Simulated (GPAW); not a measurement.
Crystal: Sn3Te.

```
CELL_PARAMETERS angstrom
4.86562 0.00000 0.00000
0.00000 4.86562 0.00000
0.00000 0.00000 4.86562
ATOMIC_POSITIONS crystal
Te 0.00000 0.00000 0.00000
Sn 0.00000 0.50000 0.50000
Sn 0.50000 0.00000 0.50000
Sn 0.50000 0.50000 0.00000
```

The cell comes from a database or a generator and needn't be the stable form of this composition.

| Quantity | Value |
| --- | --- |
| Program | GPAW 26.7.0 |
| Task | relaxation of cell and atoms |
| Functional | PBEsol |
| Dispersion | D3(BJ) |
| Potentials or basis | PAW data sets generated in the run's folder for this functional |
| Cutoff | 600 eV |
| Basis | pw |
| k mesh | 6 × 6 × 6 |
| Occupations | fermi-dirac, width 0.05 eV |
| Spin | no spin polarisation |

At the start: pressure -4.9 GPa; volume 28.80 Å³/atom.

**Question.** Where does the relaxation end?

**Answer.** Over 4 steps the energy falls by 49.2 meV/atom and the volume is 25.88 Å³/atom (-10.1 %); space group Pm-3m (No. 221, to 0.05 Å).

Step by step:
| step | energy change (eV) | largest force (eV/Å) | pressure (GPa) | volume (Å³) |
| --- | --- | --- | --- | --- |
| 1 | 0.0000 | 0.0000 | -4.89 | 115.19 |
| 2 | -0.0315 | 0.0000 | -4.55 | 114.11 |
| 3 | -0.1937 | 0.0000 | 0.75 | 102.03 |
| 4 | -0.1967 | 0.0000 | -0.10 | 103.51 |

Final structure:
```
Te Sn
1.0
     4.69523    0.00000    0.00000
     0.00000    4.69523    0.00000
     0.00000    0.00000    4.69523
Te Sn
1 3
Direct
  0.00000 0.00000 0.00000
  0.00000 0.50000 0.50000
  0.50000 0.00000 0.50000
  0.50000 0.50000 0.00000
```

Caveat: the real-space grid changes only in steps as the cell moves; pairwise dispersion overbinds metals, which lowers pressure and volume.

Timing: the PBEsol+D3(BJ) cell relaxation behind this (4 atoms in its input) took 2.6 min on one thread of Arm Neoverse V2. The host was shared with other jobs.
